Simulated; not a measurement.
# GaN₂H (triplet): PBE, r2SCAN, PBE0, B3LYP, BHLYP over vertical spin and charge gaps and displaced geometries, cc-pVDZ, part 2 of 3

Gaussian basis; cc-pVDZ, all electrons in the functionals.

## (16) PBE0, charge 0, triplet

Input file in.yaml:

```yaml
crystal:
  periodic: [false, false, false]
  atoms:
    - {symbol: Ga, position_ang: [0.000012, -0.128408, 2.216041]}
    - {symbol: N, position_ang: [0.000052, 0.027110, 0.291499]}
    - {symbol: N, position_ang: [0.000009, -0.304058, -0.883846]}
    - {symbol: H, position_ang: [-0.000074, 0.405356, -1.623694]}
basis:
  gaussian: {orbitals: cc-pVDZ}
magnetization: {spin_polarized: true, initial_magnetization: 2}
hamiltonian: {xc: {name: PBE0}}
output: {forces: true, orbitals: {seedname: orbitals}}
```

Command:

```bash
> dft run in.yaml --threads 1 --pin off --events-out ev --progress --plain --max-ram 2393MiB
```

Log:

```text
Functional definition: PBE0
  name "PBE0"
  cite "Adamo & Barone, J. Chem. Phys. 110, 6158 (1999) doi:10.1063/1.478522"
  cite "Perdew, Burke & Ernzerhof, Phys. Rev. Lett. 77, 3865 (1996) doi:10.1103/PhysRevLett.77.3865"
  parent pbe
  parameter a = 0.25
  parameter kappa = 0.804
  parameter beta = 0.06672455060314922
  exchange = (1 - a)*pbe_x(kappa = kappa, mu = beta*pi^2/3) + a*exact_x
  correlation = pbe_c(beta = beta)
642 factors; integrals over basis functions are off by at most 1.5e-3 eV
mean field evaluation 1: about -55356.6577 eV, gradient 2.8e1 eV
mean field evaluation 2: about -55333.3826 eV, gradient 6.6e1 eV
mean field evaluation 4: about -55360.7063 eV, gradient 5.0e0 eV
mean field evaluation 8: about -55360.9242 eV, gradient 6.7e-1 eV
mean field evaluation 16: about -55360.9278 eV, gradient 5.1e-4 eV
mean field -55360.92780016 eV, -2034.4765716714 hartree, gradient 5.5e-5 eV, S^2 2.008141; 0 other end points of the search recorded, 0 dependent functions left out
the calculation of the forces begins
reference -55360.92782467 eV, -2034.4765725721 hartree; 24, 22 occupied and 36, 38 virtual orbitals, 642 factors
Total energy: -55360.92782467 eV, -2034.4765725721 hartree
Atom 0 at     0.000012    -0.128408     2.216041 Å, force     0.000022    -0.019404     0.235339 eV/Å
Atom 1 at     0.000052     0.027110     0.291499 Å, force    -0.000044     0.137191     0.082897 eV/Å
Atom 2 at     0.000009    -0.304058    -0.883846 Å, force     0.000026    -0.356537    -0.114780 eV/Å
Atom 3 at    -0.000074     0.405356    -1.623694 Å, force    -0.000005     0.238750    -0.203456 eV/Å
Dipole moment:    -0.000038     0.179545    -0.161842 e Å
```

Run time: 2.6 s. Hardware: 1 thread of Arm Neoverse V2, shared host.

From the report: ⟨S²⟩ of the determinant 2.008 (pure triplet: 2.00).

## (17) PBE0, charge 0, singlet

in.yaml, as its differences from that of step 16:

```diff
@@ -9,4 +9,4 @@
   gaussian: {orbitals: cc-pVDZ}
-magnetization: {spin_polarized: true, initial_magnetization: 2}
+magnetization: {spin_polarized: true, initial_magnetization: 0}
 hamiltonian: {xc: {name: PBE0}}
-output: {forces: true, orbitals: {seedname: orbitals}}
+output: {orbitals: {seedname: orbitals}}
```

The command is unchanged.

Log, cut to the lines that bear on the results:

```text
Functional definition: PBE0
  name "PBE0"
  cite "Adamo & Barone, J. Chem. Phys. 110, 6158 (1999) doi:10.1063/1.478522"
  cite "Perdew, Burke & Ernzerhof, Phys. Rev. Lett. 77, 3865 (1996) doi:10.1103/PhysRevLett.77.3865"
  parent pbe
[...]
642 factors; integrals over basis functions are off by at most 1.5e-3 eV
[...]
mean field -55361.15230496 eV, -2034.4848220703 hartree, gradient 2.5e-5 eV, S^2 0.301596; 5 other end points of the search recorded, 0 dependent functions left out
reference -55361.15232900 eV, -2034.4848229540 hartree; 23, 23 occupied and 37, 37 virtual orbitals, 642 factors
Total energy: -55361.15232900 eV, -2034.4848229540 hartree
```

Wall time 6 s (1 thread of Arm Neoverse V2, shared host).

From the report: ⟨S²⟩ of the determinant 0.302 (pure singlet: 0.00).

From charge 0, triplet: -5.2 kcal/mol.

## (18) PBE0, charge 0, quintet

in.yaml, as its differences from that of step 17:

```diff
@@ -9,4 +9,4 @@
   gaussian: {orbitals: cc-pVDZ}
-magnetization: {spin_polarized: true, initial_magnetization: 0}
+magnetization: {spin_polarized: true, initial_magnetization: 4}
 hamiltonian: {xc: {name: PBE0}}
-output: {orbitals: {seedname: orbitals}}
+output: {forces: true, orbitals: {seedname: orbitals}}
```

Launched as before.

Log:

```text
Functional definition: PBE0
  name "PBE0"
  cite "Adamo & Barone, J. Chem. Phys. 110, 6158 (1999) doi:10.1063/1.478522"
  cite "Perdew, Burke & Ernzerhof, Phys. Rev. Lett. 77, 3865 (1996) doi:10.1103/PhysRevLett.77.3865"
  parent pbe
  parameter a = 0.25
  parameter kappa = 0.804
  parameter beta = 0.06672455060314922
  exchange = (1 - a)*pbe_x(kappa = kappa, mu = beta*pi^2/3) + a*exact_x
  correlation = pbe_c(beta = beta)
642 factors; integrals over basis functions are off by at most 1.5e-3 eV
mean field evaluation 1: about -55353.2046 eV, gradient 2.6e1 eV
mean field evaluation 2: about -55328.9562 eV, gradient 6.4e1 eV
mean field evaluation 4: about -55356.8542 eV, gradient 8.1e0 eV
mean field evaluation 8: about -55357.2456 eV, gradient 8.7e-1 eV
mean field evaluation 16: about -55357.2532 eV, gradient 6.4e-4 eV
mean field -55357.25315598 eV, -2034.3415309884 hartree, gradient 7.7e-6 eV, S^2 6.007129; 2 other end points of the search recorded, 0 dependent functions left out
the calculation of the forces begins
reference -55357.25318094 eV, -2034.3415319057 hartree; 25, 21 occupied and 35, 39 virtual orbitals, 642 factors
Total energy: -55357.25318094 eV, -2034.3415319057 hartree
Atom 0 at     0.000012    -0.128408     2.216041 Å, force     0.000057    -0.126496    -0.792070 eV/Å
Atom 1 at     0.000052     0.027110     0.291499 Å, force    -0.000119     0.497250     0.295588 eV/Å
Atom 2 at     0.000009    -0.304058    -0.883846 Å, force     0.000046    -0.859721     0.677205 eV/Å
Atom 3 at    -0.000074     0.405356    -1.623694 Å, force     0.000016     0.488967    -0.180723 eV/Å
Dipole moment:    -0.000040     0.202421    -0.130988 e Å
```

It took 3.3 s on 1 thread of Arm Neoverse V2, shared host.

From the report: ⟨S²⟩ of the determinant 6.007 (pure quintet: 6.00).

From charge 0, triplet: +84.7 kcal/mol.

## (19) PBE0, charge 1, doublet

in.yaml, as its differences from that of step 18:

```diff
@@ -9,4 +9,5 @@
   gaussian: {orbitals: cc-pVDZ}
-magnetization: {spin_polarized: true, initial_magnetization: 4}
+total_charge: 1
+magnetization: {spin_polarized: true, initial_magnetization: 1}
 hamiltonian: {xc: {name: PBE0}}
-output: {forces: true, orbitals: {seedname: orbitals}}
+output: {orbitals: {seedname: orbitals}}
```

The command is unchanged.

Log, cut to the lines that bear on the results:

```text
Functional definition: PBE0
  name "PBE0"
  cite "Adamo & Barone, J. Chem. Phys. 110, 6158 (1999) doi:10.1063/1.478522"
  cite "Perdew, Burke & Ernzerhof, Phys. Rev. Lett. 77, 3865 (1996) doi:10.1103/PhysRevLett.77.3865"
  parent pbe
[...]
642 factors; integrals over basis functions are off by at most 1.5e-3 eV
[...]
mean field -55353.92342751 eV, -2034.2191657241 hartree, gradient 7.9e-5 eV, S^2 0.755878; 0 other end points of the search recorded, 0 dependent functions left out
reference -55353.92344979 eV, -2034.2191665429 hartree; 23, 22 occupied and 37, 38 virtual orbitals, 642 factors
Total energy: -55353.92344979 eV, -2034.2191665429 hartree
```

Run time: 2.6 s. Hardware: 1 thread of Arm Neoverse V2, shared host.

From the report: ⟨S²⟩ of the determinant 0.756 (pure doublet: 0.75).

From charge 0, triplet: +161.5 kcal/mol.

The fields below are evaluated on a grid from the run's orbitals.

Frontier orbitals at PBE0/cc-pVDZ (alpha spin), with the share of their density that lies nearest to each atom:

| orbital | energy (eV) | lies on |
| --- | --- | --- |
| HOMO | -13.45 | Ga1 64 %; N2 23 %; N3 8 % |
| LUMO | -9.39 | N2, N3 about 39 % each; Ga1 16 %; H4 7 % |

ELF in a plane through or near 4 of the atoms.

Values, 10 rows by 14 columns:
```
0.00 0.00 0.00 0.00 0.00 0.00 0.00 0.00 0.00 0.00 0.00 0.00 0.00 0.00
0.00 0.00 0.00 0.00 0.00 0.00 0.00 0.00 0.00 0.03 0.24 0.11 0.01 0.00
0.00 0.00 0.00 0.00 0.01 0.00 0.01 0.21 0.04 0.14 0.83 0.92 0.41 0.01
0.00 0.00 0.00 0.32 0.89 0.58 0.11 0.81 0.52 0.18 0.29 0.66 0.96 0.16
0.00 0.00 0.00 0.71 0.99 0.96 0.50 0.61 0.83 0.21 0.59 0.33 0.95 0.46
0.00 0.00 0.00 0.37 0.91 0.82 0.48 0.24 0.86 0.27 0.70 0.26 0.93 0.47
0.00 0.00 0.00 0.02 0.49 0.88 0.71 0.52 0.71 0.20 0.19 0.53 0.96 0.26
0.00 0.00 0.00 0.01 0.53 0.92 0.83 0.11 0.17 0.22 0.56 0.90 0.84 0.03
0.00 0.00 0.00 0.00 0.08 0.45 0.30 0.01 0.00 0.06 0.49 0.39 0.03 0.00
0.00 0.00 0.00 0.00 0.00 0.00 0.00 0.00 0.00 0.00 0.01 0.00 0.00 0.00
```
The map spans 9.6 Å across and 5.9 Å up, centred on the molecule. Atoms in the plane (x, y in Å): Ga1 (2.2, 0.1), N2 (0.3, 0.1), N3 (-0.9, -0.4), H4 (-1.7, 0.3).

log10 of the density (e/Å³) in the same plane.

Ten even steps from '0' (-4.0) to '9' (2.2):
```
0000000000000000000000000000
0000000000000000011111110000
0000000000000011112222211100
0000000000011222222333222100
0000000111122333333333332210
0000001233333444444444443211
0000012344444555545555543321
0000013455555666555666544321
0000023466666677656887554321
0000123466676787667898654321
0000023466777777667898654321
0000013456787766656777554321
0000012356677666555565543321
0000002345666555444555443221
0000001244555444444444433211
0000001133444333333333322110
0000000122333222222222221100
0000000011222111111222111000
0000000000111000001111100000
0000000000000000000000000000
```
The map spans 9.6 Å across and 5.9 Å up, centred on the molecule. Atoms in the plane (x, y in Å): Ga1 (2.2, 0.1), N2 (0.3, 0.1), N3 (-0.9, -0.4), H4 (-1.7, 0.3).

On the surface of density 0.002 e/bohr³ the electrostatic potential runs from 4.33 V near N3 to 7.37 V near Ga1.

The spin density lies nearest to N2 56 %; N3 25 %; H4 10 %; Ga1 10 %.

## (20) PBE0, charge 1, quartet

in.yaml, as its differences from that of step 19:

```diff
@@ -10,4 +10,4 @@
 total_charge: 1
-magnetization: {spin_polarized: true, initial_magnetization: 1}
+magnetization: {spin_polarized: true, initial_magnetization: 3}
 hamiltonian: {xc: {name: PBE0}}
-output: {orbitals: {seedname: orbitals}}
+output: {forces: true, orbitals: {seedname: orbitals}}
```

The command is unchanged.

Log:

```text
Functional definition: PBE0
  name "PBE0"
  cite "Adamo & Barone, J. Chem. Phys. 110, 6158 (1999) doi:10.1063/1.478522"
  cite "Perdew, Burke & Ernzerhof, Phys. Rev. Lett. 77, 3865 (1996) doi:10.1103/PhysRevLett.77.3865"
  parent pbe
  parameter a = 0.25
  parameter kappa = 0.804
  parameter beta = 0.06672455060314922
  exchange = (1 - a)*pbe_x(kappa = kappa, mu = beta*pi^2/3) + a*exact_x
  correlation = pbe_c(beta = beta)
642 factors; integrals over basis functions are off by at most 1.5e-3 eV
mean field evaluation 1: about -55335.8940 eV, gradient 5.1e1 eV
mean field evaluation 2: about -55213.5570 eV, gradient 1.3e2 eV
mean field evaluation 4: about -55347.6025 eV, gradient 2.7e1 eV
mean field evaluation 8: about -55351.3284 eV, gradient 4.9e-1 eV
mean field evaluation 16: about -55351.4365 eV, gradient 3.8e-3 eV
mean field -55351.43651563 eV, -2034.1277733983 hartree, gradient 4.1e-5 eV, S^2 3.759224; 0 other end points of the search recorded, 0 dependent functions left out
the calculation of the forces begins
reference -55351.43654255 eV, -2034.1277743874 hartree; 24, 21 occupied and 36, 39 virtual orbitals, 642 factors
Total energy: -55351.43654255 eV, -2034.1277743874 hartree
Atom 0 at     0.000012    -0.128408     2.216041 Å, force     0.000098     0.145413    -2.362165 eV/Å
Atom 1 at     0.000052     0.027110     0.291499 Å, force    -0.000191    -0.555297     1.090580 eV/Å
Atom 2 at     0.000009    -0.304058    -0.883846 Å, force     0.000093     0.136050     1.766003 eV/Å
Atom 3 at    -0.000074     0.405356    -1.623694 Å, force    -0.000000     0.273834    -0.494417 eV/Å
Dipole moment:    -0.000048     0.148296     0.120748 e Å
```

Run time: 2.9 s. Hardware: 1 thread of Arm Neoverse V2, shared host.

From the report: ⟨S²⟩ of the determinant 3.759 (pure quartet: 3.75).

From charge 0, triplet: +218.9 kcal/mol.

## (21) PBE0, displaced geometry v1

Input file in.yaml:

```yaml
crystal:
  periodic: [false, false, false]
  atoms:
    - {symbol: Ga, position_ang: [0.002349, -0.130253, 2.238262]}
    - {symbol: N, position_ang: [0.001556, 0.009123, 0.302567]}
    - {symbol: N, position_ang: [0.049477, -0.262735, -0.915391]}
    - {symbol: H, position_ang: [-0.053383, 0.383865, -1.625437]}
basis:
  gaussian: {orbitals: cc-pVDZ}
magnetization: {spin_polarized: true, initial_magnetization: 2}
hamiltonian: {xc: {name: PBE0}}
output: {orbitals: {seedname: orbitals}}
```

The command is unchanged.

Log, cut to the lines that bear on the results:

```text
Functional definition: PBE0
  name "PBE0"
  cite "Adamo & Barone, J. Chem. Phys. 110, 6158 (1999) doi:10.1063/1.478522"
  cite "Perdew, Burke & Ernzerhof, Phys. Rev. Lett. 77, 3865 (1996) doi:10.1103/PhysRevLett.77.3865"
  parent pbe
[...]
640 factors; integrals over basis functions are off by at most 1.3e-3 eV
[...]
mean field -55360.79885039 eV, -2034.4718328546 hartree, gradient 3.6e-5 eV, S^2 2.007752; 0 other end points of the search recorded, 0 dependent functions left out
reference -55360.79887420 eV, -2034.4718337296 hartree; 24, 22 occupied and 36, 38 virtual orbitals, 640 factors
Total energy: -55360.79887420 eV, -2034.4718337296 hartree
```

Wall time 2.4 s (1 thread of Arm Neoverse V2, shared host).

From the report: ⟨S²⟩ of the determinant 2.008 (pure triplet: 2.00).

From charge 0, triplet: +3.0 kcal/mol.

## (22) PBE0, displaced geometry v2

Input file in.yaml:

```yaml
crystal:
  periodic: [false, false, false]
  atoms:
    - {symbol: Ga, position_ang: [0.064581, -0.104659, 2.206882]}
    - {symbol: N, position_ang: [-0.100254, 0.059233, 0.293934]}
    - {symbol: N, position_ang: [-0.023676, -0.304359, -0.889591]}
    - {symbol: H, position_ang: [0.059349, 0.349785, -1.611225]}
basis:
  gaussian: {orbitals: cc-pVDZ}
magnetization: {spin_polarized: true, initial_magnetization: 2}
hamiltonian: {xc: {name: PBE0}}
output: {orbitals: {seedname: orbitals}}
```

The command is unchanged.

Log, cut to the lines that bear on the results:

```text
Functional definition: PBE0
  name "PBE0"
  cite "Adamo & Barone, J. Chem. Phys. 110, 6158 (1999) doi:10.1063/1.478522"
  cite "Perdew, Burke & Ernzerhof, Phys. Rev. Lett. 77, 3865 (1996) doi:10.1103/PhysRevLett.77.3865"
  parent pbe
[...]
640 factors; integrals over basis functions are off by at most 1.3e-3 eV
[...]
mean field -55360.84805454 eV, -2034.4736410736 hartree, gradient 7.2e-5 eV, S^2 2.008838; 0 other end points of the search recorded, 0 dependent functions left out
reference -55360.84807829 eV, -2034.4736419466 hartree; 24, 22 occupied and 36, 38 virtual orbitals, 640 factors
Total energy: -55360.84807829 eV, -2034.4736419466 hartree
```

Wall time 2.3 s (1 thread of Arm Neoverse V2, shared host).

From the report: ⟨S²⟩ of the determinant 2.009 (pure triplet: 2.00).

From charge 0, triplet: +1.8 kcal/mol.

## (23) B3LYP, charge 0, triplet

Input file in.yaml:

```yaml
crystal:
  periodic: [false, false, false]
  atoms:
    - {symbol: Ga, position_ang: [0.000012, -0.128408, 2.216041]}
    - {symbol: N, position_ang: [0.000052, 0.027110, 0.291499]}
    - {symbol: N, position_ang: [0.000009, -0.304058, -0.883846]}
    - {symbol: H, position_ang: [-0.000074, 0.405356, -1.623694]}
basis:
  gaussian: {orbitals: cc-pVDZ}
magnetization: {spin_polarized: true, initial_magnetization: 2}
hamiltonian: {xc: {name: B3LYP}}
```

Same command.

Log, cut to the lines that bear on the results:

```text
Functional definition: B3LYP
  name "B3LYP"
  cite "Stephens, Devlin, Chabalowski & Frisch, J. Phys. Chem. 98, 11623 (1994) doi:10.1021/j100096a001"
  cite "Becke, Phys. Rev. A 38, 3098 (1988) doi:10.1103/PhysRevA.38.3098"
  cite "Lee, Yang & Parr, Phys. Rev. B 37, 785 (1988) doi:10.1103/PhysRevB.37.785"
  cite "Vosko, Wilk & Nusair, Can. J. Phys. 58, 1200 (1980) doi:10.1139/p80-159"
[...]
642 factors; integrals over basis functions are off by at most 1.5e-3 eV
[...]
mean field -55372.64865851 eV, -2034.9073052710 hartree, gradient 4.7e-5 eV, S^2 2.006304; 0 other end points of the search recorded, 0 dependent functions left out
reference -55372.64885525 eV, -2034.9073125009 hartree; 24, 22 occupied and 36, 38 virtual orbitals, 642 factors
Total energy: -55372.64885525 eV, -2034.9073125009 hartree
```

Run time: 2.2 s. Hardware: 1 thread of Arm Neoverse V2, shared host.

From the report: ⟨S²⟩ of the determinant 2.006 (pure triplet: 2.00).

## (24) B3LYP, charge 0, singlet

in.yaml, as its differences from that of step 23:

```diff
@@ -9,3 +9,3 @@
   gaussian: {orbitals: cc-pVDZ}
-magnetization: {spin_polarized: true, initial_magnetization: 2}
+magnetization: {spin_polarized: true, initial_magnetization: 0}
 hamiltonian: {xc: {name: B3LYP}}
```

The command is unchanged.

Log, cut to the lines that bear on the results:

```text
Functional definition: B3LYP
  name "B3LYP"
  cite "Stephens, Devlin, Chabalowski & Frisch, J. Phys. Chem. 98, 11623 (1994) doi:10.1021/j100096a001"
  cite "Becke, Phys. Rev. A 38, 3098 (1988) doi:10.1103/PhysRevA.38.3098"
  cite "Lee, Yang & Parr, Phys. Rev. B 37, 785 (1988) doi:10.1103/PhysRevB.37.785"
  cite "Vosko, Wilk & Nusair, Can. J. Phys. 58, 1200 (1980) doi:10.1139/p80-159"
[...]
642 factors; integrals over basis functions are off by at most 1.5e-3 eV
[...]
mean field -55372.92747502 eV, -2034.9175515886 hartree, gradient 2.2e-6 eV, S^2 0.195812; 5 other end points of the search recorded, 0 dependent functions left out
reference -55372.92767220 eV, -2034.9175588348 hartree; 23, 23 occupied and 37, 37 virtual orbitals, 642 factors
Total energy: -55372.92767220 eV, -2034.9175588348 hartree
```

It took 6 s on 1 thread of Arm Neoverse V2, shared host.

From the report: ⟨S²⟩ of the determinant 0.196 (pure singlet: 0.00).

From charge 0, triplet: -6.4 kcal/mol.

## (25) B3LYP, charge 0, quintet

in.yaml, as its differences from that of step 24:

```diff
@@ -9,3 +9,3 @@
   gaussian: {orbitals: cc-pVDZ}
-magnetization: {spin_polarized: true, initial_magnetization: 0}
+magnetization: {spin_polarized: true, initial_magnetization: 4}
 hamiltonian: {xc: {name: B3LYP}}
```

Launched as before.

Log, cut to the lines that bear on the results:

```text
Functional definition: B3LYP
  name "B3LYP"
  cite "Stephens, Devlin, Chabalowski & Frisch, J. Phys. Chem. 98, 11623 (1994) doi:10.1021/j100096a001"
  cite "Becke, Phys. Rev. A 38, 3098 (1988) doi:10.1103/PhysRevA.38.3098"
  cite "Lee, Yang & Parr, Phys. Rev. B 37, 785 (1988) doi:10.1103/PhysRevB.37.785"
  cite "Vosko, Wilk & Nusair, Can. J. Phys. 58, 1200 (1980) doi:10.1139/p80-159"
[...]
642 factors; integrals over basis functions are off by at most 1.5e-3 eV
[...]
mean field -55368.64008683 eV, -2034.7599929787 hartree, gradient 1.5e-5 eV, S^2 6.006068; 3 other end points of the search recorded, 0 dependent functions left out
reference -55368.64027891 eV, -2034.7600000374 hartree; 25, 21 occupied and 35, 39 virtual orbitals, 642 factors
Total energy: -55368.64027891 eV, -2034.7600000374 hartree
```

It took 3.5 s on 1 thread of Arm Neoverse V2, shared host.

From the report: ⟨S²⟩ of the determinant 6.006 (pure quintet: 6.00).

From charge 0, triplet: +92.4 kcal/mol.

## (26) B3LYP, charge 1, doublet

in.yaml, as its differences from that of step 25:

```diff
@@ -9,3 +9,4 @@
   gaussian: {orbitals: cc-pVDZ}
-magnetization: {spin_polarized: true, initial_magnetization: 4}
+total_charge: 1
+magnetization: {spin_polarized: true, initial_magnetization: 1}
 hamiltonian: {xc: {name: B3LYP}}
```

The command is unchanged.

Log, cut to the lines that bear on the results:

```text
Functional definition: B3LYP
  name "B3LYP"
  cite "Stephens, Devlin, Chabalowski & Frisch, J. Phys. Chem. 98, 11623 (1994) doi:10.1021/j100096a001"
  cite "Becke, Phys. Rev. A 38, 3098 (1988) doi:10.1103/PhysRevA.38.3098"
  cite "Lee, Yang & Parr, Phys. Rev. B 37, 785 (1988) doi:10.1103/PhysRevB.37.785"
  cite "Vosko, Wilk & Nusair, Can. J. Phys. 58, 1200 (1980) doi:10.1139/p80-159"
[...]
642 factors; integrals over basis functions are off by at most 1.5e-3 eV
[...]
mean field -55365.66679056 eV, -2034.6507263563 hartree, gradient 6.8e-5 eV, S^2 0.754381; 2 other end points of the search recorded, 0 dependent functions left out
reference -55365.66697570 eV, -2034.6507331601 hartree; 23, 22 occupied and 37, 38 virtual orbitals, 642 factors
Total energy: -55365.66697570 eV, -2034.6507331601 hartree
```

It took 2.6 s on 1 thread of Arm Neoverse V2, shared host.

From the report: ⟨S²⟩ of the determinant 0.754 (pure doublet: 0.75).

From charge 0, triplet: +161.0 kcal/mol.

## (27) B3LYP, charge 1, quartet

in.yaml, as its differences from that of step 26:

```diff
@@ -10,3 +10,3 @@
 total_charge: 1
-magnetization: {spin_polarized: true, initial_magnetization: 1}
+magnetization: {spin_polarized: true, initial_magnetization: 3}
 hamiltonian: {xc: {name: B3LYP}}
```

The command is unchanged.

Log, cut to the lines that bear on the results:

```text
Functional definition: B3LYP
  name "B3LYP"
  cite "Stephens, Devlin, Chabalowski & Frisch, J. Phys. Chem. 98, 11623 (1994) doi:10.1021/j100096a001"
  cite "Becke, Phys. Rev. A 38, 3098 (1988) doi:10.1103/PhysRevA.38.3098"
  cite "Lee, Yang & Parr, Phys. Rev. B 37, 785 (1988) doi:10.1103/PhysRevB.37.785"
  cite "Vosko, Wilk & Nusair, Can. J. Phys. 58, 1200 (1980) doi:10.1139/p80-159"
[...]
642 factors; integrals over basis functions are off by at most 1.5e-3 eV
[...]
mean field -55362.93370721 eV, -2034.5502873957 hartree, gradient 2.0e-5 eV, S^2 3.757112; 0 other end points of the search recorded, 0 dependent functions left out
reference -55362.93389700 eV, -2034.5502943702 hartree; 24, 21 occupied and 36, 39 virtual orbitals, 642 factors
Total energy: -55362.93389700 eV, -2034.5502943702 hartree
```

Wall time 2.4 s (1 thread of Arm Neoverse V2, shared host).

From the report: ⟨S²⟩ of the determinant 3.757 (pure quartet: 3.75).

From charge 0, triplet: +224.0 kcal/mol.

[end of part 2 of 3]
